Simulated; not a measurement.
# TiBe2: from a guess to a relaxed structure, part 2 of 3

The task: take a trial cell of TiBe2 to zero force and stress.

DFT PBE, scalar-relativistic, plane waves, PAW. The steps go on from the part before.

**3. A loose first relaxation**

File input.yaml:

```yaml
crystal:
  lattice:
    - [4.18817653, 0.0, 0.0]
    - [0.0, 4.78593256, 0.0]
    - [0.0, 0.0, 2.51039312]
  atoms:
    - { symbol: Ti, position: [0.0, 0.0, 0.0] }
    - { symbol: Ti, position: [0.5, 0.5, 0.5] }
    - { symbol: Be, position: [0.20094827, 0.357236, 0.0] }
    - { symbol: Be, position: [0.79905173, 0.642764, 0.0] }
    - { symbol: Be, position: [0.29905173, 0.857236, 0.5] }
    - { symbol: Be, position: [0.70094827, 0.142764, 0.5] }
basis:
  ecutwfc: 420
kpoints:
  mp_grid: { grid: [4, 4, 6] }
hamiltonian:
  xc: pbe
scf:
  occupations: { method: gaussian, width: 0.1 }
  lower_state_search: "off"
output:
  forces: true
  stress: true
  eigenvalues: true
relax:
  adjacent_minimum: "off"
  f_tol: 0.04
  max_steps: 70
  cell: { stress_tol: 0.4 }
```

Started as:

```
$ dft run input.yaml --threads 1 --pin off --max-ram 2560MiB --backend cpu --events-out ev --progress --plain --runs-dir out
```

Standard output:

```text
Warning: RAYON_NUM_THREADS=1 ignored (pool sized by the plan → 1); use --threads N
Engine: dft, aarch64-unknown-linux-gnu
Pseudopotentials: kind: paw
Pseudopotential: Ti, paw, valence charge 12, recommended cutoff 420 eV (normal), Ti.paw
Pseudopotential: Be, paw, valence charge 2, recommended cutoff 420 eV (normal), Be.paw
Functional definition: PBE
  parameter kappa = 0.804
  parameter beta = 0.06672455060314922
  exchange = pbe_x(kappa = kappa, mu = beta*pi^2/3)
  correlation = pbe_c(beta = beta)
Crystal: 6 atoms, lattice volume = 50.319 Å³
Basis set: ecut = 420 eV, 983 PW (Γ), exchange–correlation on 60×64×36 points (8 copies of the dense FFT grid, shifted against one another)
Bands: 22, of which v1, the nominal top of the filled ones, is band 16 counted from 1 (15 counted from 0)
Symmetry: 8 space group operations
Space group: Pnnm (ITA 58), of the structure as read, at distance tolerance 3.7e-5 Å
k-points: 36 of 96
Non-local potential: Ti, projectors of the file, l = 0: 3, l = 1: 2, l = 2: 3, l = 3: 1
Non-local potential: Be, projectors of the file, l = 0: 2, l = 1: 2, l = 2: 1
PAW form: soft (Blöchl's): semilocal exchange-correlation on the pseudo side does not see the compensation charge
PAW one-centre angular grid: Ti, 590 points (default); XC on 64 Gauss nodes
PAW one-centre angular grid: Be, 110 points (default); XC on 64 Gauss nodes
Initial density: superposition of atomic densities (neutral atoms: chi_scale 0, normalization atom), corrected by the library's trained network
Initial wavefunctions: pseudopotential atomic-orbital guess
Functional: x = pbe(κ = 0.804, μ = 0.2195149727645171), c = pbe(β = 0.06672455060314922)
SCF iter   1: F=—  HF=-5353.189832 eV  |F-HF|=—  |Δ(HF+E_count)|=         —  Δρ=1.69e-2  dr2=9.45e-2  ethr=1.77e-3  ⟨swp⟩=5.1  Hψ=3846  notcnv=0
preconditioner: auto → Kerker (q_TF=auto, 2.530 Å⁻¹)  [metal: Δε(μ)=0.025 eV  Ē_g=5.151 eV  σ=0.100 eV  W_gap=0.14  n_scr=10 (ndim 8)  ℏωp=20.9 eV  f_vac=0.000  D(μ)=2.73/eV (n_scr^D=26)]
SCF iter   2: F=—  HF=-5353.167355 eV  |F-HF|=—  |Δ(HF+E_count)|=   2.25e-2  Δρ=8.39e-3  dr2=2.54e-2  ethr=2.95e-4  ⟨swp⟩=1.9  Hψ=1186  notcnv=0  defer=27
SCF iter   3: F=—  HF=-5353.159696 eV  |F-HF|=—  |Δ(HF+E_count)|=   7.66e-3  Δρ=1.47e-3  dr2=9.11e-4  ethr=7.94e-5  ⟨swp⟩=2.8  Hψ=1192  notcnv=0  defer=27
SCF iter   4: F=—  HF=-5353.159458 eV  |F-HF|=—  |Δ(HF+E_count)|=   2.38e-4  Δρ=3.31e-4  dr2=4.92e-5  ethr=2.85e-6  ⟨swp⟩=2.1  Hψ=991  notcnv=0  defer=27
SCF iter   5: F=—  HF=-5353.159160 eV  |F-HF|=—  |Δ(HF+E_count)|=   2.98e-4  Δρ=8.07e-5  dr2=2.50e-6  ethr=1.54e-7  ⟨swp⟩=2.7  Hψ=1249  notcnv=0  defer=27
SCF iter   6: F=-5353.159160 eV  HF=-5353.159160 eV  |F-HF|=5.62e-9  |Δ(HF+E_count)|=   3.86e-7  Δρ=1.26e-5  dr2=5.52e-8  ethr=3.13e-10  ⟨swp⟩=6.0  Hψ=3258  notcnv=0
SCF 1 converged in 6 iterations: F = -5353.159160 eV  dr2 = 5.52e-8
relax step   1: F+E_penalty+E_count = -5353.15915966 eV  Δ(F+E_penalty+E_count) = +0.000e0 eV  max|allowed force component| = 4.932e0 eV/Å  Δτ_max = 0.0000 Å  P = +100.490 GPa  Ω = 50.319 Å³  (6 SCF iters, dr2 threshold 1.00e-7 eV, accepted)
Crystal: 6 atoms, lattice volume = 57.750 Å³
Basis set: ecut = 420 eV, 1155 PW (Γ), exchange–correlation on 60×64×36 points (8 copies of the dense FFT grid, shifted against one another)
Initial density: handed on by an earlier stage of this run
Initial wavefunctions: those handed on with the density
iter 1 solved again at ethr=2.65e-3 eV; its pass at ethr=3.10e-3 eV (dr2=8.47e-1 eV) is discarded
SCF iter   1: F=—  HF=-5358.491026 eV  |F-HF|=—  |Δ(HF+E_count)|=         —  Δρ=2.90e-2  dr2=8.50e-1  ethr=2.65e-3  ⟨swp⟩=1.0  Hψ=4571  notcnv=0
preconditioner: auto → none  [insulator: Δε(μ)=0.132 eV  Ē_g=4.882 eV  σ=0.100 eV  W_gap=0.63  n_scr=10 (ndim 8)  ℏωp=19.5 eV  f_vac=0.000  D(μ)=2.75/eV (n_scr^D=26)  ε∞_Penn≈17.0]
SCF iter   2: F=—  HF=-5358.304778 eV  |F-HF|=—  |Δ(HF+E_count)|=   1.86e-1  Δρ=5.39e-3  dr2=6.79e-3  ethr=2.65e-3  ⟨swp⟩=2.1  Hψ=1293  notcnv=0  defer=1
SCF iter   3: F=—  HF=-5358.306941 eV  |F-HF|=—  |Δ(HF+E_count)|=   2.16e-3  Δρ=2.52e-3  dr2=1.41e-3  ethr=2.12e-5  ⟨swp⟩=2.4  Hψ=1446  notcnv=0  defer=2
SCF iter   4: F=—  HF=-5358.308048 eV  |F-HF|=—  |Δ(HF+E_count)|=   1.11e-3  Δρ=1.97e-4  dr2=8.43e-6  ethr=4.40e-6  ⟨swp⟩=2.5  Hψ=1276  notcnv=0  defer=2
SCF iter   5: F=—  HF=-5358.308284 eV  |F-HF|=—  |Δ(HF+E_count)|=   2.35e-4  Δρ=2.01e-5  dr2=1.44e-7  ethr=1.87e-9  ⟨swp⟩=5.2  Hψ=3893  notcnv=0
SCF iter   6: F=-5358.308284 eV  HF=-5358.308284 eV  |F-HF|=5.92e-9  |Δ(HF+E_count)|=   2.97e-8  Δρ=5.14e-6  dr2=1.05e-8  ethr=4.51e-10  ⟨swp⟩=2.0  Hψ=2383  notcnv=0
SCF 2 converged in 6 iterations: F = -5358.308284 eV  dr2 = 1.05e-8
relax step   2: F+E_penalty+E_count = -5358.30828366 eV  Δ(F+E_penalty+E_count) = -5.149e0 eV  max|allowed force component| = 3.264e0 eV/Å  Δτ_max = 0.0973 Å  P = +58.786 GPa  Ω = 57.750 Å³  energy of the carried Pulay correction = -2.031e-3 eV  (6 SCF iters, dr2 threshold 6.00e-7 eV, accepted)
Crystal: 6 atoms, lattice volume = 65.455 Å³
Basis set: ecut = 420 eV, 1291 PW (Γ), exchange–correlation on 60×64×36 points (8 copies of the dense FFT grid, shifted against one another)
SCF iter   1: F=—  HF=-5361.711072 eV  |F-HF|=—  |Δ(HF+E_count)|=         —  Δρ=2.87e-2  dr2=1.01e0  ethr=3.10e-3  ⟨swp⟩=5.3  Hψ=3528  notcnv=0
preconditioner: auto → Kerker (q_TF=auto, 2.422 Å⁻¹)  [metal: Δε(μ)=0.019 eV  Ē_g=4.507 eV  σ=0.100 eV  W_gap=0.11  n_scr=12 (ndim 8)  ℏωp=18.4 eV  f_vac=0.000  D(μ)=5.89/eV (n_scr^D=72)]
SCF iter   2: F=—  HF=-5361.560820 eV  |F-HF|=—  |Δ(HF+E_count)|=   1.50e-1  Δρ=1.31e-2  dr2=2.24e-1  ethr=3.10e-3  ⟨swp⟩=2.0  Hψ=1235  notcnv=0  defer=32
SCF iter   3: F=—  HF=-5361.509063 eV  |F-HF|=—  |Δ(HF+E_count)|=   5.18e-2  Δρ=2.58e-3  dr2=7.48e-3  ethr=7.01e-4  ⟨swp⟩=2.2  Hψ=1155  notcnv=0  defer=36
SCF iter   4: F=—  HF=-5361.507230 eV  |F-HF|=—  |Δ(HF+E_count)|=   1.83e-3  Δρ=7.22e-4  dr2=3.37e-4  ethr=2.34e-5  ⟨swp⟩=1.9  Hψ=1023  notcnv=0  defer=36
SCF iter   5: F=—  HF=-5361.507848 eV  |F-HF|=—  |Δ(HF+E_count)|=   6.17e-4  Δρ=1.55e-4  dr2=1.39e-5  ethr=1.05e-6  ⟨swp⟩=2.1  Hψ=992  notcnv=0  defer=36
SCF iter   6: F=—  HF=-5361.507847 eV  |F-HF|=—  |Δ(HF+E_count)|=   1.11e-6  Δρ=4.06e-5  dr2=8.39e-7  ethr=4.35e-8  ⟨swp⟩=2.4  Hψ=1301  notcnv=0  defer=36
SCF iter   7: F=-5361.507846 eV  HF=-5361.507846 eV  |F-HF|=6.84e-9  |Δ(HF+E_count)|=   1.58e-7  Δρ=6.61e-6  dr2=2.51e-8  ethr=1.87e-9  ⟨swp⟩=7.2  Hψ=3612  notcnv=0
SCF 3 converged in 7 iterations: F = -5361.507846 eV  dr2 = 2.51e-8
relax step   3: F+E_penalty+E_count = -5361.50784634 eV  Δ(F+E_penalty+E_count) = -3.200e0 eV  max|allowed force component| = 1.302e0 eV/Å  Δτ_max = 0.1140 Å  P = +30.889 GPa  Ω = 65.455 Å³  energy of the carried Pulay correction = -3.865e-3 eV  (7 SCF iters, dr2 threshold 6.00e-7 eV, accepted)
[... from here on, the SCF cycles and remarks between the steps are left out ...]
relax step   4: F+E_penalty+E_count = -5362.77934873 eV  Δ(F+E_penalty+E_count) = -1.272e0 eV  max|allowed force component| = 7.263e-1 eV/Å  Δτ_max = 0.0468 Å  P = +15.854 GPa  Ω = 71.870 Å³  energy of the carried Pulay correction = -5.218e-3 eV  (6 SCF iters, dr2 threshold 6.00e-7 eV, accepted)
relax step   5: F+E_penalty+E_count = -5363.46704436 eV  Δ(F+E_penalty+E_count) = -6.877e-1 eV  max|allowed force component| = 6.322e-1 eV/Å  Δτ_max = 0.0482 Å  P = +7.353 GPa  Ω = 75.905 Å³  energy of the carried Pulay correction = -6.001e-3 eV  (6 SCF iters, dr2 threshold 6.00e-7 eV, accepted)
relax step   6: F+E_penalty+E_count = -5364.07993613 eV  Δ(F+E_penalty+E_count) = -6.129e-1 eV  max|allowed force component| = 7.528e-1 eV/Å  Δτ_max = 0.0598 Å  P = +1.331 GPa  Ω = 78.134 Å³  energy of the carried Pulay correction = -6.413e-3 eV  (6 SCF iters, dr2 threshold 6.00e-7 eV, accepted)
relax step   7: F+E_penalty+E_count = -5364.83131470 eV  Δ(F+E_penalty+E_count) = -7.514e-1 eV  max|allowed force component| = 9.291e-1 eV/Å  Δτ_max = 0.0746 Å  P = -3.934 GPa  Ω = 78.792 Å³  energy of the carried Pulay correction = -6.532e-3 eV  (6 SCF iters, dr2 threshold 6.00e-7 eV, accepted)
relax step   8: F+E_penalty+E_count = -5365.79594481 eV  Δ(F+E_penalty+E_count) = -9.646e-1 eV  max|allowed force component| = 1.004e0 eV/Å  Δτ_max = 0.0966 Å  P = -9.032 GPa  Ω = 77.964 Å³  energy of the carried Pulay correction = -6.382e-3 eV  (6 SCF iters, dr2 threshold 6.00e-7 eV, accepted)
relax step   9: F+E_penalty+E_count = -5366.73036077 eV  Δ(F+E_penalty+E_count) = -9.344e-1 eV  max|allowed force component| = 9.750e-1 eV/Å  Δτ_max = 0.0899 Å  P = -8.639 GPa  Ω = 74.189 Å³  energy of the carried Pulay correction = -5.674e-3 eV  (6 SCF iters, dr2 threshold 6.00e-7 eV, accepted)
relax step  10: F+E_penalty+E_count = -5367.45403749 eV  Δ(F+E_penalty+E_count) = -7.237e-1 eV  max|allowed force component| = 8.387e-1 eV/Å  Δτ_max = 0.0825 Å  P = -5.079 GPa  Ω = 70.019 Å³  energy of the carried Pulay correction = -4.842e-3 eV  (6 SCF iters, dr2 threshold 6.00e-7 eV, accepted)
relax step  11: F+E_penalty+E_count = -5367.92473146 eV  Δ(F+E_penalty+E_count) = -4.707e-1 eV  max|allowed force component| = 4.137e-1 eV/Å  Δτ_max = 0.1073 Å  P = -2.542 GPa  Ω = 66.988 Å³  energy of the carried Pulay correction = -4.201e-3 eV  (6 SCF iters, dr2 threshold 6.00e-7 eV, accepted)
relax step  12: F+E_penalty+E_count = -5367.99951631 eV  Δ(F+E_penalty+E_count) = -7.478e-2 eV  max|allowed force component| = 5.497e-2 eV/Å  Δτ_max = 0.0762 Å  P = +0.009 GPa  Ω = 65.715 Å³  energy of the carried Pulay correction = -3.922e-3 eV  (6 SCF iters, dr2 threshold 6.00e-7 eV, accepted)
relax step  13: F+E_penalty+E_count = -5368.00008391 eV  Δ(F+E_penalty+E_count) = -5.676e-4 eV  max|allowed force component| = 6.219e-3 eV/Å  Δτ_max = 0.0025 Å  P = +0.032 GPa  Ω = 65.679 Å³  energy of the carried Pulay correction = -3.914e-3 eV  (6 SCF iters, dr2 threshold 6.00e-7 eV, accepted)
relax step  14: F+E_penalty+E_count = -5368.63495949 eV  Δ(F+E_penalty+E_count) = -6.349e-1 eV  max|allowed force component| = 3.498e-2 eV/Å  Δτ_max = 0.0000 Å  P = +8.765 GPa  Ω = 65.679 Å³  stress off target by 2.16e1 GPa  SCF on the basis re-selected at this cell (its energy is not comparable with the rows above)  (7 SCF iters)
relax step  15: F+E_penalty+E_count = -5368.85250614 eV  Δ(F+E_penalty+E_count) = -2.175e-1 eV  max|allowed force component| = 9.579e-2 eV/Å  Δτ_max = 0.0107 Å  P = +3.980 GPa  Ω = 67.875 Å³  energy of the carried Pulay correction = -4.130e-4 eV  (6 SCF iters, dr2 threshold 6.00e-7 eV, accepted)
relax step  16: F+E_penalty+E_count = -5368.90470863 eV  Δ(F+E_penalty+E_count) = -5.220e-2 eV  max|allowed force component| = 6.299e-3 eV/Å  Δτ_max = 0.0033 Å  P = +0.316 GPa  Ω = 70.067 Å³  energy of the carried Pulay correction = -1.042e-3 eV  (6 SCF iters, dr2 threshold 6.00e-7 eV, accepted)
relax step  17: F+E_penalty+E_count = -5368.90699114 eV  Δ(F+E_penalty+E_count) = -2.283e-3 eV  max|allowed force component| = 3.855e-2 eV/Å  Δτ_max = 0.0053 Å  P = -0.025 GPa  Ω = 70.214 Å³  energy of the carried Pulay correction = -1.088e-3 eV  (6 SCF iters, dr2 threshold 6.00e-7 eV, accepted)
Basis set: ecut = 420 eV, 1387 PW (Γ), exchange–correlation on 54×96×36 points (8 copies of the dense FFT grid, shifted against one another)
iter 1 solved again at ethr=4.66e-8 eV; its pass at ethr=3.10e-3 eV (dr2=1.49e-5 eV) is discarded
SCF iter   1: F=—  HF=-5368.908204 eV  |F-HF|=—  |Δ(HF+E_count)|=         —  Δρ=2.61e-4  dr2=1.48e-6  ethr=4.66e-8  ⟨swp⟩=2.7  Hψ=5393  notcnv=0
preconditioner: auto → Kerker (q_TF=auto, 2.393 Å⁻¹)  [metal: Δε(μ)=0.028 eV  Ē_g=4.291 eV  σ=0.100 eV  W_gap=0.16  n_scr=10 (ndim 8)  ℏωp=17.7 eV  f_vac=0.000  D(μ)=4.43/eV (n_scr^D=44)]
SCF iter   2: F=—  HF=-5368.908191 eV  |F-HF|=—  |Δ(HF+E_count)|=   1.28e-5  Δρ=1.33e-4  dr2=4.07e-7  ethr=4.62e-9  ⟨swp⟩=2.3  Hψ=1005  notcnv=0
iter 3 did not close the SCF: its close was put off for the readings that it lacked (scf_convergence_deferred on its scf_iter line)
SCF iter   3: F=-5368.908213 eV  HF=-5368.908213 eV  |F-HF|=1.92e-9  |Δ(HF+E_count)|=   2.21e-5  Δρ=2.41e-6  dr2=1.22e-9  ethr=1.27e-9  ⟨swp⟩=2.0  Hψ=1240  notcnv=0
iter 4 did not close the SCF: its close was put off for the readings that it lacked (scf_convergence_deferred on its scf_iter line)
SCF iter   4: F=-5368.908213 eV  HF=-5368.908213 eV  |F-HF|=2.38e-10  |Δ(HF+E_count)|=   1.83e-9  Δρ=9.47e-7  dr2=2.04e-10  ethr=3.82e-12  ⟨swp⟩=2.9  Hψ=1375  notcnv=0
iter 5 did not close the SCF: its close was put off for the readings that it lacked (scf_convergence_deferred on its scf_iter line)
SCF iter   5: F=-5368.908213 eV  HF=-5368.908213 eV  |F-HF|=9.09e-13  |Δ(HF+E_count)|=  2.68e-10  Δρ=1.06e-7  dr2=5.07e-12  ethr=1.00e-12  ⟨swp⟩=2.2  Hψ=1245  notcnv=0
SCF iter   6: F=-5368.908213 eV  HF=-5368.908213 eV  |F-HF|=0.00e0  |Δ(HF+E_count)|=  2.73e-12  Δρ=2.34e-8  dr2=3.73e-13  ethr=1.00e-12  ⟨swp⟩=1.0  Hψ=1728  notcnv=0
SCF 18 converged in 6 iterations: F = -5368.908213 eV  dr2 = 3.73e-13
relax step  18: F+E_penalty+E_count = -5368.90821308 eV  Δ(F+E_penalty+E_count) = -1.222e-3 eV  max|allowed force component| = 3.827e-2 eV/Å  Δτ_max = 0.0000 Å  P = -0.027 GPa  Ω = 70.214 Å³  stress off target by 1.80e-1 GPa  SCF on the basis re-selected at this cell (its energy is not comparable with the rows above)  (6 SCF iters)
basis re-selected at this cell: Δ(F+E_penalty+E_count) = -1.222e-3 eV, ΔP = -0.002 GPa vs the last step (what re-selecting the basis moved, of the pressure what is left beyond the Pulay correction that the steps carried, after the strain that the cell walked since its last selection, with what the two solves' SCF thresholds leave and, on support functions, any second-order correction that the steps lacked; it is no measure of the basis error at this ecutwfc). The dense FFT grid was sized anew with the basis: this SCF ran on 27×48×18 points, the steps before it on 27×45×18, so part of this shift can come from that change (see relax.cell in the input reference). This SCF's stress stands 1.80e-1 GPa from its target on what of the cell is left free (relax.cell.stress_tol is 4.00e-1 GPa) and its largest allowed force component is 3.83e-2 eV/Å (relax.f_tol is 4.00e-2 eV/Å): within both
SCF converged after 6 iterations
Free energy (F): -5368.908213 eV
Harris-Foulkes:  -5368.908213 eV  (|F-HF|=0.00e0)
Internal energy: -5368.886088 eV  (E = F + TS)
E sigma→0 (E₀):  -5368.897150 eV
Entropy (-TS):   -0.022125 eV (-3.688 meV/atom)
Fermi energy:    10.126064 eV
--- Per-component energies (eV) ---
  E_band       = -345.896054
  E_kinetic    = 625.491052
  E_local      = -2200.470010  (includes V_loc(G=0)·N_el)
  E_nonlocal   = 36.678168
  E_hartree    = 933.673787
  E_xc         = -272.263938
  E_vxc        = -324.881183  (∫ρ·V_xc dr)
  E_paw        = -2335.015740  (= ΣΔE_a)
  E_vpaw       = -350.061931  (= ΣTr[D̂ρ^β])
  E_aug_tail   = 0.000246  (compensation charges beyond the density's cutoff)
  E_ewald      = -2156.979654
  E_smearing   = -0.022125  (= −TS)
  E_closure    = -0.000000  (closes the sum)
  Σ components = -5368.908213   (vs F -5368.908213, Δ=0.00e0)
--- Forces (eV/Å), atoms counted from 1 ---
  atom   1  Ti    -0.00000000     0.00000000    -0.00000000
  atom   2  Ti     0.00000000     0.00000000     0.00000000
  atom   3  Be    -0.00008924     0.03827052     0.00000000
  atom   4  Be     0.00008924    -0.03827052    -0.00000000
  atom   5  Be     0.00008924     0.03827052     0.00000000
  atom   6  Be    -0.00008924    -0.03827052    -0.00000000
  max |Σ_I F_I| component: 6.94e-18 eV/Å
--- Stress (GPa, compression-positive) ---
        0.064289      -0.000000      -0.000000
       -0.000000       0.034767       0.000000
       -0.000000       0.000000      -0.180388
  P = ⅓ Tr σ = -0.0271 GPa (-0.271 kbar)
--- Band table (eV; the first three rows and the last of 36) ---
  k-point 0: bands = ["-46.5078", "-46.5069", "-22.9699", "-22.9468", "-22.8497", "-22.8437", "-22.1112", "-22.1099", "1.4949", "3.9097", "4.1172", "6.9857", "7.9062", "8.7702", "9.0284", "9.1548", "10.2808", "10.6849", "12.6945", "13.0625", "13.1071", "13.1088"]
  k-point 1: bands = ["-46.4723", "-46.4715", "-22.9384", "-22.9185", "-22.8184", "-22.8132", "-22.3588", "-22.3579", "2.0483", "4.4733", "4.4968", "7.4613", "8.3813", "8.9303", "9.3359", "9.9067", "10.4547", "10.9048", "10.9229", "11.0741", "12.5275", "13.1823"]
  k-point 2: bands = ["-46.4004", "-46.3999", "-22.8738", "-22.8624", "-22.8359", "-22.8355", "-22.7549", "-22.7520", "3.6005", "5.5055", "6.0333", "8.5675", "8.7313", "8.9457", "9.0172", "9.2584", "9.6739", "10.6109", "10.6755", "11.3804", "11.6180", "12.4434"]
  k-point 35: bands = ["-46.3626", "-46.3626", "-23.0630", "-23.0630", "-22.8351", "-22.8351", "-22.7463", "-22.7463", "6.4978", "6.4978", "6.8780", "6.8780", "7.7690", "7.7690", "9.3849", "9.3849", "10.2264", "10.2264", "11.8187", "11.8187", "12.3361", "12.3361"]
--- Relaxed structure (16 steps of the walk, 16 accepted, 2 SCFs on fresh bases) ---
  F+E_penalty+E_count = -5368.90821308 eV   max|allowed force component| = 3.827e-2 eV/Å   (the final SCF, on the basis selected at the relaxed cell)
  cell:  # Å, volume = 70.2136 Å³
    - [3.830672233419582, 0.0, 0.0]
    - [0.0, 7.064259396718939, 0.0]
    - [0.0, 0.0, 2.594655832382127]
  atoms:
    - { symbol: Ti, position: [-1.6567816218356078e-18, -6.041050008641738e-19, 0.0] }
    - { symbol: Ti, position: [0.49999999999999994, 0.4999999999999999, 0.49999999999999994] }
    - { symbol: Be, position: [4.215121497627689e-6, 0.3428917394536621, 0.0] }
    - { symbol: Be, position: [0.9999957848785024, 0.6571082605463379, 0.0] }
    - { symbol: Be, position: [0.4999957848785023, 0.8428917394536617, 0.49999999999999994] }
    - { symbol: Be, position: [0.5000042151214974, 0.15710826054633784, 0.49999999999999994] }
```

Run time: 1.8 min. Hardware: 1 thread of Arm Neoverse N1, shared host; peak memory 0.35 GiB.

Step by step:

```
step  energy from step 1 (eV/cell)  largest force component (eV/Å)  pressure (GPa)  volume (Å³)
   1                        0.0000                          4.9325          100.49        50.32
   2                       -5.1491                          3.2637           58.79        57.75
   3                       -8.3487                          1.3020           30.89        65.46
   4                       -9.6202                          0.7263           15.85        71.87
   5                      -10.3079                          0.6322            7.35        75.90
   6                      -10.9208                          0.7528            1.33        78.13
   7                      -11.6722                          0.9291           -3.93        78.79
   8                      -12.6368                          1.0042           -9.03        77.96
   9                      -13.5712                          0.9750           -8.64        74.19
  10                      -14.2949                          0.8387           -5.08        70.02
  11                      -14.7656                          0.4137           -2.54        66.99
  12                      -14.8404                          0.0550            0.01        65.71
  13                      -14.8409                          0.0062            0.03        65.68
  14                      -15.4758                          0.0350            8.77        65.68
  15                      -15.6933                          0.0958            3.98        67.88
  16                      -15.7455                          0.0063            0.32        70.07
  17                      -15.7478                          0.0385           -0.03        70.21
  18                      -15.7491                          0.0383           -0.03        70.21
```

Step 1 is the start. Steps 14, 18 each repeat the geometry before them on a plane-wave basis chosen anew, so the energy can jump there without any move.

|  | before | after | change |
| --- | --- | --- | --- |
| a (Å) | 4.188 | 3.831 | -8.5 % |
| b (Å) | 4.786 | 7.064 | +47.6 % |
| c (Å) | 2.510 | 2.595 | +3.4 % |
| volume (Å³/atom) | 8.39 | 11.70 | +39.5 % |
| shortest distance (Å) | 1.900 | 2.220 | +16.8 % |
| space group (0.01 Å) | Pnnm | Immm | changed |

**4. Spin check on a coarse mesh**

File input.yaml:

```yaml
crystal:
  lattice:
    - [-1.2973279162, 1.9153361167, 3.5321296984]
    - [1.2973279162, -1.9153361167, 3.5321296984]
    - [1.2973279162, 1.9153361167, -3.5321296984]
  atoms:
    - { symbol: Ti, position: [0.0, 0.0, 0.0], spin: 1.0 }
    - { symbol: Be, position: [0.3428917395, 0.3428917395, 0.0] }
    - { symbol: Be, position: [0.6571082605, 0.6571082605, 0.0] }
basis:
  ecutwfc: 420
kpoints:
  mp_grid: { grid: [8, 8, 8] }
hamiltonian:
  xc: pbe
scf:
  occupations: { method: gaussian, width: 0.1 }
  lower_state_search: "off"
output:
  forces: true
  stress: true
  eigenvalues: true
  populations: true
magnetization:
  spin_polarized: true
```

Started as:

```
$ dft run input.yaml --threads 1 --pin off --max-ram 2560MiB --backend cpu --events-out ev --progress --plain --runs-dir out
```

Standard output (excerpt; [...] marks lines left out):

```text
[...]
SCF converged after 19 iterations
Magnetization: -0.0000 μB (8.0000 up, 8.0000 down)
Absolute magnetization: 0.0000 μB (∫|ρ↑−ρ↓|, with the PAW one-centre terms)
Spin contamination: 0.0000 ħ² per cell (⟨S²⟩ above its minimum at these occupations)
[...]
  P = ⅓ Tr σ = 0.1823 GPa (1.823 kbar)
--- Band table (eV; the first three rows and the last of 190) ---
  k-point 0 ↑: bands = ["-46.5684", "-23.0033", "-22.8818", "-22.1907", "1.5013", "6.9852", "7.8993", "9.0933", "12.6339", "13.0082", "13.1923", "13.3887", "14.2674"]
[...]
--- Löwdin populations: 3 sites ---
  site symbol       q [e]    m [muB]
     0     Ti     12.6080    -0.0000
     1     Be      1.0377    -0.0000
     2     Be      1.0377    -0.0000
  spilling = 0.082283 (of n_electrons = 16.000000)
```

It took 25 s on 1 thread of Arm Neoverse N1, shared host; peak memory 0.37 GiB.

Site by site:

```
atom  Löwdin electrons
 Ti1             12.61
 Be2              1.04
 Be3              1.04
```

The Löwdin counts miss 1.32 of the 16 electrons, which the atomic orbitals do not span, so they are no charges.

The same cell is solved with trial moments on Ti. The largest site moment that stays is 0.00 μB and the cell's total 0.00 μB. The workflow keeps spin only above 0.25 μB on a site, so the next run goes without spin.

(Continued in part 3 of 3.)
